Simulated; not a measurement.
# BN: a line through a two-coordinate scan, part 2 of 3

How does the energy of BN (R3m, No. 160; 4 atoms in the cell) vary with equal normal strain along x and y, at amplitude of mode 4 (35 cm⁻¹) = −0.145 Å?

DFT PBEsol, scalar-relativistic, plane waves, PAW. Earlier steps stand in the parts before.

## Step 4: The run at (−0.145 Å, −2.67 %)

The input, input.yaml:

```yaml
crystal:
  lattice:
    - [1.2187172993, -2.1108802825, 0.0]
    - [2.4374345986, 0.0, 0.0]
    - [1.2187172993, -0.7036267608, 6.9808187488]
  atoms:
    - { symbol: B, position: [0.5579713704, 0.5001907383, 0.4994277822] }
    - { symbol: B, position: [-0.0575920687, 0.0001885635, 0.9994343126] }
    - { symbol: "N", position: [0.8912767487, 0.8335949235, 0.4992152197] }
    - { symbol: "N", position: [0.2759109495, 0.3335927747, 0.9992216855] }
basis:
  ecutwfc: 520.0
kpoints:
  mp_grid: { grid: [12, 12, 10] }
hamiltonian:
  xc: pbesol
scf:
  occupations: { method: gaussian, width: 0.05 }
output:
  forces: true
  stress: true
  eigenvalues: true
  write_density: true
  write_potential: true
  elf: true
  volumetric_format: npy
```

Run with:

```sh
$ dft run input.yaml --threads 1 --pin off --max-ram 2048MiB --backend cpu --events-out ev --progress --plain --runs-dir out
```

Log:

```text
Warning: the atoms were moved onto the symmetric positions of the space group found under crystal.symmetry.tolerance 1.0e-5 (fractional; no operation is sought that the atoms, as they stand in a round, miss by more than twice it, and no atom is moved by as much as it), and the run uses the moved positions. Before a round's move an operation carried an atom to 4.56e-5 Å from where it should land, the largest such distance. Atom 0 (counting from 0) moved farthest, by 2.28e-5 Å; the longest move in fractions of the cell, of whichever atom, is 0.36 of the tolerance, in 1 round. To run the atoms as typed, lower crystal.symmetry.tolerance until the operations that they miss are no longer found, or set crystal.symmetry.detect: false (a key that needs symmetry detection or time reversal refuses this as the deck is read). The positions used, in the order of the run's atom list: position: [0.5579702814999999, 0.5001896509, 0.49943104740000005]; position: [-0.05759097980000003, 0.00018965090000006382, 0.9994310474]; position: [0.8912756694999999, 0.8335938491, 0.49921845260000003]; position: [0.2759120288000001, 0.33359384909999995, 0.9992184526]; The lattice was moved too: crystal.lattice keeps the space group found at crystal.symmetry.tolerance 1.0e-5 only nearly: the operation that it misses by the most changes a squared length by the fraction 4.13e-11. The run uses the lattice that is a stretch of the typed one, with no rotation, onto the one that keeps every operation to a double's rounding (on a very oblique basis the stretch itself rounds by more); the deck's lattice vector that moved farthest moved by 2.51e-11 Å. To run the lattice as typed, set crystal.symmetry.detect: false, as for the atoms. crystal.lattice made exact, in Å and degrees: [[1.2187172993213362, -2.1108802824876816, 5.03974714620838e-12], [2.437434598621336, -1.231854679989456e-11, 2.519873573170363e-12], [1.218717299321441, -0.7036267608125001, 6.98081874880252]]. Pasted over the deck's crystal.lattice, beside positions in fractional coordinates, it runs the same cell (given as lengths and angles, that cell in the form's own orientation, a rigid turn of the misfit's size from the one run here, for which a checkpoint.post_process_only pass over this run's state can be refused: where this run relaxes nothing, give such a pass this deck's own crystal.lattice, as typed; behind a relaxation, as crystal.lattice, the state's own cell, identity.cell in its checkpoint.json), and a matrix so pasted ends this notice, except on a very skew basis of the lattice, where the rounding of the pasted numbers themselves can read as a misfit: the cell is then moved again, and that move is told again. The lattice as run is in this notice's lattice.as_run_ang field (Run.prep()["deck_notices"] in Python, the deck_notice line of an events file, deck_notices of dft run --dry-run=json, or deck_notices in record.json in the deck's checkpoint.write directory).
Warning: crystal.symmetry: narrowed to the stabiliser of the k-point mesh — unitary ops 2 → 1; excluded 1 operation that carries a point of the 12×12×10 mesh (shift [0, 0, 0]) off the mesh (the run samples exactly the mesh kpoints.mp_grid names, as under crystal.symmetry.detect: false, and its converged state has the mesh's symmetry, not the crystal's; ε∞, the Born charges and the force constants of a linear response (`dielectric:` by the response, `phonons.method: dfpt`) are averaged over those of the crystal's operations that the state keeps within a tolerance, where `mesh_tensors`, `unaveraged_element` or `gamma_mean_max_change_ev_ang2` stands beside them; a row that `dielectric.field_direction` solves alone is averaged likewise, with nothing beside; a Γ-centred mesh of equal divisions is mapped onto itself by every operation and keeps the whole group, as does a half-shifted one under kpoints.further_shifts: images)
Warning: RAYON_NUM_THREADS=1 ignored (pool sized by the plan → 1); use --threads N
Engine: dft, x86_64-unknown-linux-gnu
Pseudopotentials: kind: paw
Pseudopotential: B, paw, valence charge 3, recommended cutoff 420 eV (normal), B.paw
Pseudopotential: N, paw, valence charge 5, recommended cutoff 420 eV (normal), N.paw
Functional definition: PBEsol
  exchange = pbesol_x
  correlation = pbesol_c
Crystal: 4 atoms, lattice volume = 35.917 Å³
Basis set: ecut = 520 eV, 973 PW (Γ), exchange–correlation on 40×40×108 points (8 copies of the dense FFT grid, shifted against one another)
Bands: 12, of which v1, the nominal top of the filled ones, is band 8 counted from 1 (7 counted from 0)
Symmetry: 1 space group operations
k-points: 724 of 1440 (time reversal used)
Non-local potential: B, projectors of the file, l = 0: 2, l = 1: 2, l = 2: 1
Non-local potential: N, projectors of the file, l = 0: 2, l = 1: 2, l = 2: 1
PAW form: soft (Blöchl's): semilocal exchange-correlation on the pseudo side does not see the compensation charge
PAW frozen core: B, regenerated for the run's functional, and the local potential with it (the file was generated under x = pbe(κ = 0.804, μ = 0.2195149727645171), c = pbe(β = 0.06672455060314922))
PAW frozen core: N, regenerated for the run's functional, and the local potential with it (the file was generated under x = pbe(κ = 0.804, μ = 0.2195149727645171), c = pbe(β = 0.06672455060314922))
PAW one-centre angular grid: B, 110 points (default); XC on 64 Gauss nodes
PAW one-centre angular grid: N, 110 points (default); XC on 64 Gauss nodes
Initial density: superposition of atomic densities (neutral atoms: chi_scale 0, normalization atom), corrected by the library's trained network
Initial wavefunctions: pseudopotential atomic-orbital guess
Functional: x = pbesol(κ = 0.804, μ = 0.12345679012345678), c = pbesol(β = 0.046)
SCF iter   1: F=—  HF=-1067.389638 eV  |F-HF|=—  |Δ(HF+E_count)|=         —  Δρ=8.37e-3  dr2=2.35e-2  ethr=1.77e-3  ⟨swp⟩=6.5  Hψ=54109  notcnv=0
preconditioner: auto → none  [insulator: Δε(μ)=4.206 eV  Ē_g=16.189 eV  σ=0.050 eV  W_gap=1.00  n_scr=4 (ndim 8)  ℏωp=24.8 eV  f_vac=0.048  D(μ)=0.00/eV (n_scr^D=0)  ε∞_Penn≈3.3]
SCF iter   2: F=—  HF=-1067.383414 eV  |F-HF|=—  |Δ(HF+E_count)|=   6.22e-3  Δρ=2.87e-3  dr2=1.82e-3  ethr=1.47e-4  ⟨swp⟩=2.6  Hψ=22283  notcnv=0
SCF iter   3: F=—  HF=-1067.383003 eV  |F-HF|=—  |Δ(HF+E_count)|=   4.11e-4  Δρ=8.10e-4  dr2=1.15e-4  ethr=1.14e-5  ⟨swp⟩=2.3  Hψ=14352  notcnv=0
SCF iter   4: F=—  HF=-1067.383084 eV  |F-HF|=—  |Δ(HF+E_count)|=   8.05e-5  Δρ=1.63e-4  dr2=2.36e-6  ethr=7.18e-7  ⟨swp⟩=2.7  Hψ=14371  notcnv=0
SCF iter   5: F=—  HF=-1067.383107 eV  |F-HF|=—  |Δ(HF+E_count)|=   2.31e-5  Δρ=1.68e-5  dr2=5.22e-8  ethr=1.47e-8  ⟨swp⟩=2.0  Hψ=13424  notcnv=0
SCF iter   6: F=-1067.383107 eV  HF=-1067.383107 eV  |F-HF|=2.38e-9  |Δ(HF+E_count)|=   3.55e-8  Δρ=4.04e-6  dr2=4.36e-9  ethr=3.26e-10  ⟨swp⟩=6.3  Hψ=54332  notcnv=0
SCF 1 converged in 6 iterations: F = -1067.383107 eV  dr2 = 4.36e-9
SCF converged after 6 iterations
Free energy (F): -1067.383107 eV
Harris-Foulkes:  -1067.383107 eV  (|F-HF|=2.38e-9)
Internal energy: -1067.383107 eV  (E = F + TS)
E sigma→0 (E₀):  -1067.383107 eV
Fermi energy:    6.846318 eV
--- Per-component energies (eV) ---
  E_band       = -43.142264
  E_kinetic    = 373.664066
  E_local      = -764.056887  (includes V_loc(G=0)·N_el)
  E_nonlocal   = 118.190217
  E_hartree    = 253.006454
  E_xc         = -184.351528
  E_vxc        = -229.782912  (∫ρ·V_xc dr)
  E_paw        = -398.954539  (= ΣΔE_a)
  E_vpaw       = -47.169265  (= ΣTr[D̂ρ^β])
  E_aug_tail   = 0.000016  (compensation charges beyond the density's cutoff)
  E_ewald      = -464.966526
  E_core_change = 0.085620  (= ΣΔE_core)
  E_smearing   = -0.000000  (= −TS)
  E_closure    = -0.000000  (closes the sum)
  Σ components = -1067.383107   (vs F -1067.383107, Δ=0.00e0)
--- Forces (eV/Å), atoms counted from 1 ---
  atom   1  B     -0.00531033     0.00812264    -0.00502797
  atom   2  B      0.00438403    -0.00866867    -0.00502849
  atom   3  N     -0.00127499     0.00328349     0.00502502
  atom   4  N      0.00220113    -0.00273733     0.00502054
  max |Σ_I F_I| component: 1.09e-5 eV/Å
--- Stress (GPa, compression-positive) ---
       31.301732       0.011963      -0.067101
        0.011963      31.287965      -0.038741
       -0.067101      -0.038741       0.149918
  P = ⅓ Tr σ = 20.9132 GPa (209.132 kbar)
--- Band table (eV; the first three rows and the last of 724) ---
  k-point 0: bands = ["-13.5798", "-13.3816", "-1.8725", "-0.2367", "3.4150", "3.4158", "3.4256", "3.4265", "9.3546", "14.3041", "16.8644", "16.8680"]
  k-point 1: bands = ["-13.5752", "-13.3867", "-1.8390", "-0.2864", "3.4151", "3.4159", "3.4255", "3.4264", "9.4576", "14.1243", "16.8649", "16.8683"]
  k-point 2: bands = ["-13.5616", "-13.4013", "-1.7407", "-0.4267", "3.4153", "3.4160", "3.4254", "3.4262", "9.7567", "13.6474", "16.8661", "16.8690"]
  k-point 723: bands = ["-10.1397", "-10.1083", "-4.6242", "-4.5690", "0.3777", "0.3805", "3.4505", "3.7320", "9.2602", "9.8760", "14.9662", "15.2405"]
```

Wall time 24 s (1 thread of Intel Xeon 6975P-C (Granite Rapids), shared host); peak memory 0.77 GiB.

The maps below are laid out on this run's own conventional cell (a, b, c = 4.222, 2.437, 7.121 Å).

Density in a lattice plane of the grid's cell (edges 4.22 and 2.44 Å, at 0.499 of the third edge), which holds B and N.

Ten even steps from '0' (0.18 e/Å³) to '9' (3.78 e/Å³):
```
258999974320001110000001
258998753221122211000001
246775432111233332100001
234433210011245654321111
122221000001247998643211
011110000001258999864321
001110000001258999974320
122211000001258998753221
233332100001246775432111
245654321111234433210011
247998643211122221000001
258999864321011110000001
```
Columns run along the first of these edges and rows up along the second, over one cell in 24 and 12 even steps from the bottom left corner. Atoms in the plane (fractional): B at (1.00, 0.44), B at (0.50, 0.94), N at (0.17, 0.94), N at (0.67, 0.44).

ELF in the same plane.

Ten even steps from ' ' (0.00) to '@' (0.92):
```
####++..  ::**@@@@%%++      ..----::..      ::++
%%%%##++--==##@@@@%%==  ..--**##**++--......::++
%%@@@@@@%%####%%##**----++%%@@@@%%##**==--::--++
##@@@@@@@@%%##++==----++%%@@@@@@%%%%####**++--==
::**%%%%##**==::....::++%%@@%%##++**##%%%%##==..
    ::====--..      ::++####++::..::**@@@@%%==  
    ..----::..      ::++####++..  ::**@@@@%%++  
..--**##**++--......::++%%%%##++--==##@@@@%%==  
++%%@@@@%%##**==--::--++%%@@@@@@%%####%%##**----
%%@@@@@@%%%%####**++--==##@@@@@@@@%%##++==----++
%%@@%%##++**##%%%%##==..::**%%%%##**==::....::++
####++::..::**@@@@%%==      ::====--..      ::++
```
Columns run along the first of these edges and rows up along the second, over one cell in 24 and 12 even steps from the bottom left corner. Atoms in the plane (fractional): B at (1.00, 0.44), B at (0.50, 0.94), N at (0.17, 0.94), N at (0.67, 0.44).

Both are smooth fields of the valence electrons: close to the nuclei they are not physical.

Maxima of ELF outside the ion cores: 0.94 on the B–N line, 0.7 Å from B; 0.92 on the N–B line, 0.6 Å from N.

On the map this point reads 0.188 eV.

## Step 5: The run at (−0.145 Å, −1.33 %)

input.yaml, as its differences from that of step 4:

```diff
@@ -2,5 +2,5 @@
   lattice:
-    - [1.2187172993, -2.1108802825, 0.0]
-    - [2.4374345986, 0.0, 0.0]
-    - [1.2187172993, -0.7036267608, 6.9808187488]
+    - [1.2354961052, -2.1399420268, 0.0]
+    - [2.4709922105, 0.0, 0.0]
+    - [1.2354961052, -0.713314009, 6.9808187488]
   atoms:
@@ -22,5 +22 @@
   eigenvalues: true
-  write_density: true
-  write_potential: true
-  elf: true
-  volumetric_format: npy
```

Run with:

```sh
$ dft run input.yaml --threads 1 --pin off --max-ram 2048MiB --backend cpu --events-out ev --progress --plain --runs-dir out
```

Log (excerpt; [...] marks lines left out):

```text
Warning: the atoms were moved onto the symmetric positions of the space group found under crystal.symmetry.tolerance 1.0e-5 (fractional; no operation is sought that the atoms, as they stand in a round, miss by more than twice it, and no atom is moved by as much as it), and the run uses [...]
Warning: crystal.symmetry: narrowed to the stabiliser of the k-point mesh — unitary ops 2 → 1; excluded 1 operation that carries a point of the 12×12×10 mesh (shift [0, 0, 0]) off the mesh (the run samples exactly the mesh kpoints.mp_grid names, as under crystal.symmetry.detect: false, [...]
Warning: RAYON_NUM_THREADS=1 ignored (pool sized by the plan → 1); use --threads N
[...]
Pseudopotentials: kind: paw
[...]
SCF converged after 6 iterations
Free energy (F): -1067.524446 eV
[...]
E sigma→0 (E₀):  -1067.524446 eV
Fermi energy:    6.566516 eV
[...]
--- Forces (eV/Å), atoms counted from 1 ---
  atom   1  B     -0.00474338     0.00703520    -0.00420628
  atom   2  B      0.00372559    -0.00763351    -0.00421217
  atom   3  N     -0.00229373     0.00515325     0.00421328
  atom   4  N      0.00331124    -0.00455495     0.00419888
[...]
--- Stress (GPa, compression-positive) ---
       14.582898       0.012676      -0.069740
        0.012676      14.568298      -0.040261
       -0.069740      -0.040261       0.140909
  P = ⅓ Tr σ = 9.7640 GPa (97.640 kbar)
--- Band table (eV; the first three rows and the last of 724) ---
  k-point 0: bands = ["-13.5740", "-13.3728", "-1.9016", "-0.2390", "3.1191", "3.1200", "3.1302", "3.1312", "9.1422", "14.0030", "16.2694", "16.2731"]
[...]
```

It took 17 s on 1 thread of Intel Xeon 6975P-C (Granite Rapids), shared host; peak memory 0.79 GiB.

On the map this point reads 0.047 eV.

(Part 2 of 3 ends here.)
